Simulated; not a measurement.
# CH8AlGaOSi: single points with varied inputs

How do the results and run time of CH8AlGaOSi respond when the settings are drawn wide?

Method: the settings change from run to run; program: unnamed code, Gaussian basis.

### 1 The relaxed structure

The structure was relaxed beforehand with PBE0-D4 in a triple-zeta def2 set.

SMILES `[CH3][AlH][O][SiH2][GaH2]`, 13 atoms, charge 0, spin multiplicity 1.

Atoms are counted from 1 here; the program's logs count them from 0.

Bond lengths: C1–Al2 1.942 Å, C1–H6 1.095 Å, C1–H7 1.093 Å, C1–H8 1.095 Å, Al2–O3 1.687 Å, Al2–H9 1.584 Å, O3–Si4 1.628 Å, Si4–Ga5 2.417 Å, Si4–H10 1.495 Å, Si4–H11 1.495 Å, Ga5–H12 1.576 Å, Ga5–H13 1.578 Å. Angles: Al2–C1–H6 110.9°, Al2–C1–H7 112.5°, Al2–C1–H8 111.0°, H6–C1–H7 107.9°, H6–C1–H8 106.5°, H7–C1–H8 107.9°, C1–Al2–O3 118.6°, C1–Al2–H9 124.7°, O3–Al2–H9 116.7°, Al2–O3–Si4 174.5°, O3–Si4–Ga5 112.2°, O3–Si4–H10 110.0°, O3–Si4–H11 109.5°, Ga5–Si4–H10 109.5°, Ga5–Si4–H11 109.5°, H10–Si4–H11 105.9°, Si4–Ga5–H12 121.7°, Si4–Ga5–H13 121.4° and more.

Coordinates:

```xyz
13
charge 0, multiplicity 1
C    -2.83254   -0.40570    0.22471
Al   -1.12034   -0.86278    1.01895
O     0.27552   -0.67320    0.09121
Si    1.69726   -0.45503   -0.67112
Ga    2.54251    1.79380   -0.40256
H    -2.84718    0.64150   -0.09446
H    -3.66646   -0.55826    0.91418
H    -3.02167   -1.00654   -0.67062
H    -0.92662   -1.40683    2.49338
H     2.70654   -1.43207   -0.15876
H     1.53568   -0.75821   -2.12625
H     3.89770    2.25254   -1.06384
H     1.75958    2.87078    0.44517
```

### 2 PBE0-DH/ANO-RCC-VTZP

Set apart from the defaults: high accuracy.

in.yaml reads:

```yaml
crystal:
  periodic: [false, false, false]
  atoms:
    - {symbol: C, position_ang: [-2.832539, -0.405696, 0.224713]}
    - {symbol: Al, position_ang: [-1.120338, -0.862778, 1.018949]}
    - {symbol: O, position_ang: [0.275524, -0.673196, 0.091212]}
    - {symbol: Si, position_ang: [1.697257, -0.455034, -0.671117]}
    - {symbol: Ga, position_ang: [2.542513, 1.793804, -0.402558]}
    - {symbol: H, position_ang: [-2.847183, 0.641500, -0.094462]}
    - {symbol: H, position_ang: [-3.666459, -0.558258, 0.914177]}
    - {symbol: H, position_ang: [-3.021672, -1.006542, -0.670617]}
    - {symbol: H, position_ang: [-0.926618, -1.406827, 2.493384]}
    - {symbol: H, position_ang: [2.706539, -1.432074, -0.158760]}
    - {symbol: H, position_ang: [1.535684, -0.758209, -2.126253]}
    - {symbol: H, position_ang: [3.897698, 2.252544, -1.063842]}
    - {symbol: H, position_ang: [1.759585, 2.870776, 0.445175]}
basis:
  gaussian: {orbitals: ANO-RCC-VTZP}
hamiltonian: {xc: {name: PBE0-DH}}
accuracy: high
output: {forces: true}
```

Run with:

```
$ dft run in.yaml --threads 2 --pin off --events-out ev --progress --plain --max-ram 22528MiB --backend cuda --devices 0, --max-vram 18GiB
```

The log of the run, shortened:

```text
Functional definition: PBE0-DH
  name "PBE0-DH"
  cite "Brémond & Adamo, J. Chem. Phys. 135, 024106 (2011) doi:10.1063/1.3604569"
  cite "Perdew, Burke & Ernzerhof, Phys. Rev. Lett. 77, 3865 (1996) doi:10.1103/PhysRevLett.77.3865"
[...]
5407 factors; integrals over basis functions are off by at most 4.1e-9 eV
[...]
mean field -70594.21837465 eV, -2594.2896747884 hartree, gradient 8.8e-8 eV, S^2 0.000000; 0 other end points of the search recorded, 0 dependent functions left out
21 core orbitals not correlated: weight in the atoms' cores, before any rotation towards them, 1.000 or more for the frozen orbitals, at most 0.000 for the correlated occupied ones
reference -70594.21837903 eV, -2594.2896749496 hartree; 19, 19 occupied and 243, 243 virtual orbitals, 5407 factors
second order -36.23354764 eV of doubles, -0.00000000 eV of singles
[...]
Total energy: -70598.74757249 eV, -2594.4561197391 hartree
Relativity: scalar
Atom 0 at    -2.832539    -0.405696     0.224713 Å, force    -0.073442     0.020014    -0.028179 eV/Å
Atom 1 at    -1.120338    -0.862778     1.018949 Å, force    -0.013280    -0.015149     0.037658 eV/Å
Atom 2 at     0.275524    -0.673196     0.091212 Å, force     0.034785     0.012530    -0.020219 eV/Å
Atom 3 at     1.697257    -0.455034    -0.671117 Å, force     0.071471     0.022298    -0.034362 eV/Å
Atom 4 at     2.542513     1.793804    -0.402558 Å, force     0.061706     0.159059     0.018703 eV/Å
Atom 5 at    -2.847183     0.641500    -0.094462 Å, force    -0.001291    -0.139673     0.044579 eV/Å
Atom 6 at    -3.666459    -0.558258     0.914177 Å, force     0.107605     0.021778    -0.097781 eV/Å
Atom 7 at    -3.021672    -1.006542    -0.670617 Å, force     0.022259     0.077692     0.118533 eV/Å
Atom 8 at    -0.926618    -1.406827     2.493384 Å, force    -0.021752     0.032660    -0.087383 eV/Å
Atom 9 at     2.706539    -1.432074    -0.158760 Å, force    -0.080075     0.079446    -0.030500 eV/Å
Atom 10 at     1.535684    -0.758209    -2.126253 Å, force     0.005559     0.030710     0.115098 eV/Å
Atom 11 at     3.897698     2.252544    -1.063842 Å, force    -0.268537    -0.092084     0.130469 eV/Å
Atom 12 at     1.759585     2.870776     0.445175 Å, force     0.154993    -0.209281    -0.166615 eV/Å
Dipole moment:    -0.233483    -0.028828    -0.006923 e Å
```

Wall time 80 s (1 × H100 (card shared with other runs) with 2 threads of AMD EPYC 7R13, shared host); peak host memory 3.9 GiB.

Largest force 0.312 eV/Å, dipole 1.13 D.

### 3 r2SCANh/cc-pVDZ

This run has charge +1, multiplicity 2, density fitting with def2-universal-jkfit, finite nuclei, D3(BJ) dispersion, the search for lower states set to full.

in.yaml, as its differences from that of step 2:

```diff
@@ -17,5 +17,7 @@
 basis:
-  gaussian: {orbitals: ANO-RCC-VTZP}
-hamiltonian: {xc: {name: PBE0-DH}}
-accuracy: high
+  gaussian: {orbitals: cc-pVDZ, fitting: {mean_field: def2-universal-jkfit}, nuclear_model: gaussian}
+total_charge: 1
+magnetization: {spin_polarized: true, initial_magnetization: 1}
+hamiltonian: {xc: {name: r2SCANh}, dispersion: d3bj}
+scf: {lower_state_search: full}
 output: {forces: true}
```

Run with:

```
$ dft run in.yaml --threads 2 --pin off --events-out ev --progress --plain --max-ram 22528MiB --backend cpu
```

The log of the run, shortened:

```text
Warning: the engine holds no damping parameters fitted to this dispersion correction and functional, so the run takes those fitted to r2scanh beside the three-body term, which d3bj leaves out (hamiltonian.dispersion, under Limitations)
Functional definition: r2SCANh
  name "r2SCANh"
  cite "Bursch, Neugebauer, Ehlert & Grimme, J. Chem. Phys. 156, 134105 (2022) doi:10.1063/5.0086040"
  cite "Furness, Kaplan, Ning, Perdew & Sun, J. Phys. Chem. Lett. 11, 8208 (2020) doi:10.1021/acs.jpclett.0c02405"
  cite "Furness, Kaplan, Ning, Perdew & Sun, J. Phys. Chem. Lett. 11, 9248 (2020) doi:10.1021/acs.jpclett.0c03077"
  parent r2scan
[...]
818 factors; integrals over basis functions are off by at most 3.8e-1 eV
[...]
mean field -70054.67460818 eV, -2574.4618070865 hartree, gradient 3.1e-5 eV, S^2 0.755051; 8 other end points of the search recorded, 0 dependent functions left out
[...]
reference -70054.67462743 eV, -2574.4618077942 hartree; 40, 39 occupied and 91, 92 virtual orbitals, 818 factors
[...]
Atom 2 at     0.275524    -0.673196     0.091212 Å, force     1.170766     0.467161    -0.515894 eV/Å
Atom 3 at     1.697257    -0.455034    -0.671117 Å, force    -0.164127    -1.804060    -0.920014 eV/Å
Atom 4 at     2.542513     1.793804    -0.402558 Å, force     0.716771     1.838362     0.266429 eV/Å
Atom 5 at    -2.847183     0.641500    -0.094462 Å, force     0.065933     0.259140    -0.027108 eV/Å
Atom 6 at    -3.666459    -0.558258     0.914177 Å, force    -0.056238    -0.067023     0.256768 eV/Å
Atom 7 at    -3.021672    -1.006542    -0.670617 Å, force     0.138349    -0.267556    -0.208858 eV/Å
Atom 8 at    -0.926618    -1.406827     2.493384 Å, force     0.114153    -0.099574     0.030880 eV/Å
Atom 9 at     2.706539    -1.432074    -0.158760 Å, force     0.340609     0.376648     0.431772 eV/Å
Atom 10 at     1.535684    -0.758209    -2.126253 Å, force     0.024208     0.439593    -0.128165 eV/Å
Atom 11 at     3.897698     2.252544    -1.063842 Å, force    -0.124208    -0.577944    -0.137997 eV/Å
Atom 12 at     1.759585     2.870776     0.445175 Å, force    -0.280669    -0.509110    -0.017167 eV/Å
Dipole moment:    -0.077038    -0.113899    -0.026206 e Å
```

It took 40 s on 2 threads of AMD EPYC 7R13, shared host; peak memory 0.78 GiB.

Largest force 2.032 eV/Å, ⟨S²⟩ 0.755.

### 4 B3LYP5/def2-SVPD

in.yaml, as its differences from that of step 3:

```diff
@@ -17,7 +17,3 @@
 basis:
-  gaussian: {orbitals: cc-pVDZ, fitting: {mean_field: def2-universal-jkfit}, nuclear_model: gaussian}
-total_charge: 1
-magnetization: {spin_polarized: true, initial_magnetization: 1}
-hamiltonian: {xc: {name: r2SCANh}, dispersion: d3bj}
-scf: {lower_state_search: full}
-output: {forces: true}
+  gaussian: {orbitals: def2-SVPD}
+hamiltonian: {xc: {name: B3LYP5}}
```

Launched as before.

The log of the run, shortened:

```text
Functional definition: B3LYP5
  name "B3LYP5"
  cite "Stephens, Devlin, Chabalowski & Frisch, J. Phys. Chem. 98, 11623 (1994) doi:10.1021/j100096a001"
  cite "Becke, Phys. Rev. A 38, 3098 (1988) doi:10.1103/PhysRevA.38.3098"
  cite "Lee, Yang & Parr, Phys. Rev. B 37, 785 (1988) doi:10.1103/PhysRevB.37.785"
  cite "Vosko, Wilk & Nusair, Can. J. Phys. 58, 1200 (1980) doi:10.1139/p80-159"
[...]
1786 factors; their error is unknown
[...]
mean field -70050.04660613 eV, -2574.2917311485 hartree, gradient 8.1e-5 eV, S^2 0.000000; 0 other end points of the search recorded, 0 dependent functions left out
reference -70050.04699940 eV, -2574.2917456009 hartree; 40, 40 occupied and 153, 153 virtual orbitals, 1786 factors
Total energy: -70050.04699940 eV, -2574.2917456009 hartree
```

It took 7.5 s on 2 threads of AMD EPYC 7R13, shared host.

### 5 LC-wPBE/pcseg-2

Options: atoms shaken by 0.15 Å, finite nuclei.

in.yaml reads:

```yaml
crystal:
  periodic: [false, false, false]
  atoms:
    - {symbol: C, position_ang: [-2.551984, -0.565199, 0.120508]}
    - {symbol: Al, position_ang: [-1.022562, -0.649885, 1.235636]}
    - {symbol: O, position_ang: [0.322246, -0.384324, 0.061792]}
    - {symbol: Si, position_ang: [1.709221, -0.589574, -0.690182]}
    - {symbol: Ga, position_ang: [2.663521, 1.692047, -0.618482]}
    - {symbol: H, position_ang: [-2.920767, 0.705668, -0.007905]}
    - {symbol: H, position_ang: [-3.835058, -0.671361, 0.827369]}
    - {symbol: H, position_ang: [-2.830653, -0.933211, -0.590421]}
    - {symbol: H, position_ang: [-1.001713, -1.499577, 2.317544]}
    - {symbol: H, position_ang: [2.593664, -1.596624, -0.144126]}
    - {symbol: H, position_ang: [1.609093, -0.703337, -2.119950]}
    - {symbol: H, position_ang: [3.932370, 2.356870, -0.748345]}
    - {symbol: H, position_ang: [1.937890, 2.799852, 0.273095]}
basis:
  gaussian: {orbitals: pcseg-2, nuclear_model: gaussian}
hamiltonian: {xc: {name: LC-wPBE}}
output: {forces: true}
```

Run with:

```
$ dft run in.yaml --threads 2 --pin off --events-out ev --progress --plain --max-ram 22528MiB --backend cuda --devices 0, --max-vram 18GiB
```

The log of the run, shortened:

```text
Functional definition: LC-wPBE
  name "LC-wPBE"
  cite "Vydrov & Scuseria, J. Chem. Phys. 125, 234109 (2006) doi:10.1063/1.2409292"
  cite "Heyd & Scuseria, J. Chem. Phys. 120, 7274 (2004) doi:10.1063/1.1668634"
  cite "Ernzerhof & Perdew, J. Chem. Phys. 109, 3313 (1998) doi:10.1063/1.476928"
  cite "Perdew, Burke & Ernzerhof, Phys. Rev. Lett. 77, 3865 (1996) doi:10.1103/PhysRevLett.77.3865"
  parent pbe
[...]
1626 factors; their error is unknown
526 factors; integrals over basis functions are off by at most 3.7e-5 eV
[...]
mean field -70053.69899464 eV, -2574.4259539503 hartree, gradient 2.6e-5 eV, S^2 0.000000; 0 other end points of the search recorded, 0 dependent functions left out
[...]
reference -70053.69899465 eV, -2574.4259539508 hartree; 40, 40 occupied and 243, 243 virtual orbitals, 1626 factors
Total energy: -70053.69899465 eV, -2574.4259539508 hartree
[...]
Atom 3 at     1.709221    -0.589574    -0.690182 Å, force     1.070167     2.545089    -0.203423 eV/Å
Atom 4 at     2.663521     1.692047    -0.618482 Å, force    -1.719388    -1.067700     1.567466 eV/Å
Atom 5 at    -2.920767     0.705668    -0.007905 Å, force     1.658646    -3.596910    -0.005476 eV/Å
Atom 6 at    -3.835058    -0.671361     0.827369 Å, force     4.113715    -0.165993    -1.585669 eV/Å
Atom 7 at    -2.830653    -0.933211    -0.590421 Å, force    -4.747632    -7.659721   -14.903946 eV/Å
Atom 8 at    -1.001713    -1.499577     2.317544 Å, force     0.488479    -1.915306     3.662552 eV/Å
Atom 9 at     2.593664    -1.596624    -0.144126 Å, force     0.284955    -0.607993     0.268356 eV/Å
Atom 10 at     1.609093    -0.703337    -2.119950 Å, force    -0.385548    -0.744453    -0.916348 eV/Å
Atom 11 at     3.932370     2.356870    -0.748345 Å, force     2.298931     0.695740    -0.890063 eV/Å
Atom 12 at     1.937890     2.799852     0.273095 Å, force    -0.519819    -0.274098    -0.251917 eV/Å
Dipole moment:    -0.312044    -0.166254     0.245146 e Å
```

Wall time 2.8 s (1 × H100 (card shared with other runs) with 2 threads of AMD EPYC 7R13, shared host); peak host memory 0.88 GiB.

Largest force 20.688 eV/Å, dipole 2.07 D.

### 6 B3LYP5/def2-TZVPP

Options: atoms shaken by 0.03 Å, relativity set to none.

in.yaml reads:

```yaml
crystal:
  periodic: [false, false, false]
  atoms:
    - {symbol: C, position_ang: [-2.826608, -0.435497, 0.237868]}
    - {symbol: Al, position_ang: [-1.092757, -0.871218, 0.976814]}
    - {symbol: O, position_ang: [0.260720, -0.708943, 0.070330]}
    - {symbol: Si, position_ang: [1.724671, -0.483082, -0.692980]}
    - {symbol: Ga, position_ang: [2.495368, 1.737137, -0.419158]}
    - {symbol: H, position_ang: [-2.822693, 0.647966, -0.113808]}
    - {symbol: H, position_ang: [-3.636919, -0.614510, 0.977089]}
    - {symbol: H, position_ang: [-2.995585, -1.028375, -0.656065]}
    - {symbol: H, position_ang: [-0.939940, -1.373153, 2.489819]}
    - {symbol: H, position_ang: [2.744752, -1.464042, -0.144858]}
    - {symbol: H, position_ang: [1.555312, -0.709506, -2.130786]}
    - {symbol: H, position_ang: [3.955913, 2.256299, -1.006556]}
    - {symbol: H, position_ang: [1.718997, 2.880151, 0.463057]}
basis:
  gaussian: {orbitals: def2-TZVPP}
hamiltonian: {xc: {name: B3LYP5}, pseudopotentials: {relativity: none}}
output: {forces: true}
```

Launched as before.

The log of the run, shortened:

```text
Functional definition: B3LYP5
  name "B3LYP5"
  cite "Stephens, Devlin, Chabalowski & Frisch, J. Phys. Chem. 98, 11623 (1994) doi:10.1021/j100096a001"
  cite "Becke, Phys. Rev. A 38, 3098 (1988) doi:10.1103/PhysRevA.38.3098"
  cite "Lee, Yang & Parr, Phys. Rev. B 37, 785 (1988) doi:10.1103/PhysRevB.37.785"
  cite "Vosko, Wilk & Nusair, Can. J. Phys. 58, 1200 (1980) doi:10.1139/p80-159"
[...]
1790 factors; their error is unknown
[...]
mean field -70065.47295030 eV, -2574.8586388403 hartree, gradient 7.5e-6 eV, S^2 0.000000; 0 other end points of the search recorded, 0 dependent functions left out
[...]
reference -70065.47331988 eV, -2574.8586524219 hartree; 40, 40 occupied and 266, 266 virtual orbitals, 1790 factors
Total energy: -70065.47331988 eV, -2574.8586524219 hartree
Atom 0 at    -2.826608    -0.435497     0.237868 Å, force    -0.162122     1.133756     0.002175 eV/Å
[...]
Atom 3 at     1.724671    -0.483082    -0.692980 Å, force    -0.676059    -0.609861     0.856499 eV/Å
Atom 4 at     2.495368     1.737137    -0.419158 Å, force     0.818317     1.333589     0.338846 eV/Å
Atom 5 at    -2.822693     0.647966    -0.113808 Å, force    -0.215372    -1.178141     0.530562 eV/Å
Atom 6 at    -3.636919    -0.614510     0.977089 Å, force     0.368387     0.252470    -0.584655 eV/Å
Atom 7 at    -2.995585    -1.028375    -0.656065 Å, force    -0.242235    -0.157612    -0.156370 eV/Å
Atom 8 at    -0.939940    -1.373153     2.489819 Å, force     0.051546     0.056677    -0.250677 eV/Å
Atom 9 at     2.744752    -1.464042    -0.144858 Å, force    -0.335041     0.276711    -0.248035 eV/Å
Atom 10 at     1.555312    -0.709506    -2.130786 Å, force    -0.006618    -0.238337    -0.376407 eV/Å
Atom 11 at     3.955913     2.256299    -1.006556 Å, force    -0.794513    -0.304664     0.229817 eV/Å
Atom 12 at     1.718997     2.880151     0.463057 Å, force     0.247432    -0.504838    -0.418553 eV/Å
Dipole moment:    -0.155050    -0.112045    -0.131527 e Å
```

Wall time 2.2 s (1 × H100 (card shared with other runs) with 2 threads of AMD EPYC 7R13, shared host); peak host memory 0.95 GiB.

Largest force 2.519 eV/Å, dipole 1.12 D.

### 7 r2SCAN0/6-31G*

Options: coordinates scaled by 0.92, the search for lower states set to light.

in.yaml reads:

```yaml
crystal:
  periodic: [false, false, false]
  atoms:
    - {symbol: C, position_ang: [-2.605936, -0.373240, 0.206736]}
    - {symbol: Al, position_ang: [-1.030711, -0.793756, 0.937433]}
    - {symbol: O, position_ang: [0.253482, -0.619340, 0.083915]}
    - {symbol: Si, position_ang: [1.561477, -0.418632, -0.617428]}
    - {symbol: Ga, position_ang: [2.339112, 1.650300, -0.370353]}
    - {symbol: H, position_ang: [-2.619408, 0.590180, -0.086905]}
    - {symbol: H, position_ang: [-3.373143, -0.513597, 0.841043]}
    - {symbol: H, position_ang: [-2.779938, -0.926018, -0.616967]}
    - {symbol: H, position_ang: [-0.852488, -1.294281, 2.293913]}
    - {symbol: H, position_ang: [2.490016, -1.317508, -0.146059]}
    - {symbol: H, position_ang: [1.412829, -0.697552, -1.956153]}
    - {symbol: H, position_ang: [3.585882, 2.072340, -0.978735]}
    - {symbol: H, position_ang: [1.618818, 2.641114, 0.409561]}
basis:
  gaussian: {orbitals: "6-31G*"}
hamiltonian: {xc: {name: r2SCAN0}}
scf: {lower_state_search: light}
```

Run with:

```
$ dft run in.yaml --threads 2 --pin off --events-out ev --progress --plain --max-ram 22528MiB --backend cpu
```

The log of the run, shortened:

```text
Functional definition: r2SCAN0
  name "r2SCAN0"
  cite "Bursch, Neugebauer, Ehlert & Grimme, J. Chem. Phys. 156, 134105 (2022) doi:10.1063/5.0086040"
  cite "Furness, Kaplan, Ning, Perdew & Sun, J. Phys. Chem. Lett. 11, 8208 (2020) doi:10.1021/acs.jpclett.0c02405"
  cite "Furness, Kaplan, Ning, Perdew & Sun, J. Phys. Chem. Lett. 11, 9248 (2020) doi:10.1021/acs.jpclett.0c03077"
  parent r2scan
[...]
1165 factors; integrals over basis functions are off by at most 6.9e-4 eV
[...]
mean field -70053.10357662 eV, -2574.4040727416 hartree, gradient 1.8e-5 eV, S^2 0.000000; 0 other end points of the search recorded, 0 dependent functions left out
reference -70053.10359288 eV, -2574.4040733392 hartree; 40, 40 occupied and 79, 79 virtual orbitals, 1165 factors
Total energy: -70053.10359288 eV, -2574.4040733392 hartree
```

Run time: 7 s. Hardware: 2 threads of AMD EPYC 7R13, shared host.

### 8 RPBE/cc-pVDZ

Options: charge +1, multiplicity 2, restricted open-shell orbitals.

in.yaml reads:

```yaml
crystal:
  periodic: [false, false, false]
  atoms:
    - {symbol: C, position_ang: [-2.832539, -0.405696, 0.224713]}
    - {symbol: Al, position_ang: [-1.120338, -0.862778, 1.018949]}
    - {symbol: O, position_ang: [0.275524, -0.673196, 0.091212]}
    - {symbol: Si, position_ang: [1.697257, -0.455034, -0.671117]}
    - {symbol: Ga, position_ang: [2.542513, 1.793804, -0.402558]}
    - {symbol: H, position_ang: [-2.847183, 0.641500, -0.094462]}
    - {symbol: H, position_ang: [-3.666459, -0.558258, 0.914177]}
    - {symbol: H, position_ang: [-3.021672, -1.006542, -0.670617]}
    - {symbol: H, position_ang: [-0.926618, -1.406827, 2.493384]}
    - {symbol: H, position_ang: [2.706539, -1.432074, -0.158760]}
    - {symbol: H, position_ang: [1.535684, -0.758209, -2.126253]}
    - {symbol: H, position_ang: [3.897698, 2.252544, -1.063842]}
    - {symbol: H, position_ang: [1.759585, 2.870776, 0.445175]}
basis:
  gaussian: {orbitals: cc-pVDZ}
total_charge: 1
magnetization: {spin_polarized: false, initial_magnetization: 1}
hamiltonian: {xc: {name: RPBE}}
```

The command is unchanged.

The log of the run, shortened:

```text
Functional definition: RPBE
  name "RPBE"
  cite "Hammer, Hansen & Nørskov, Phys. Rev. B 59, 7413 (1999) doi:10.1103/PhysRevB.59.7413"
  cite "Perdew, Burke & Ernzerhof, Phys. Rev. Lett. 77, 3865 (1996) doi:10.1103/PhysRevLett.77.3865"
[...]
1648 factors; their error is unknown
[...]
mean field -70055.45909679 eV, -2574.4906365114 hartree, gradient 1.7e-5 eV, S^2 0.750000; 6 other end points of the search recorded, 0 dependent functions left out
reference -70055.45915569 eV, -2574.4906386760 hartree; 40, 39 occupied and 91, 92 virtual orbitals, 1648 factors
Total energy: -70055.45915569 eV, -2574.4906386760 hartree
```

Wall time 15 s (2 threads of AMD EPYC 7R13, shared host).

(Continued in part 2 of 2.)
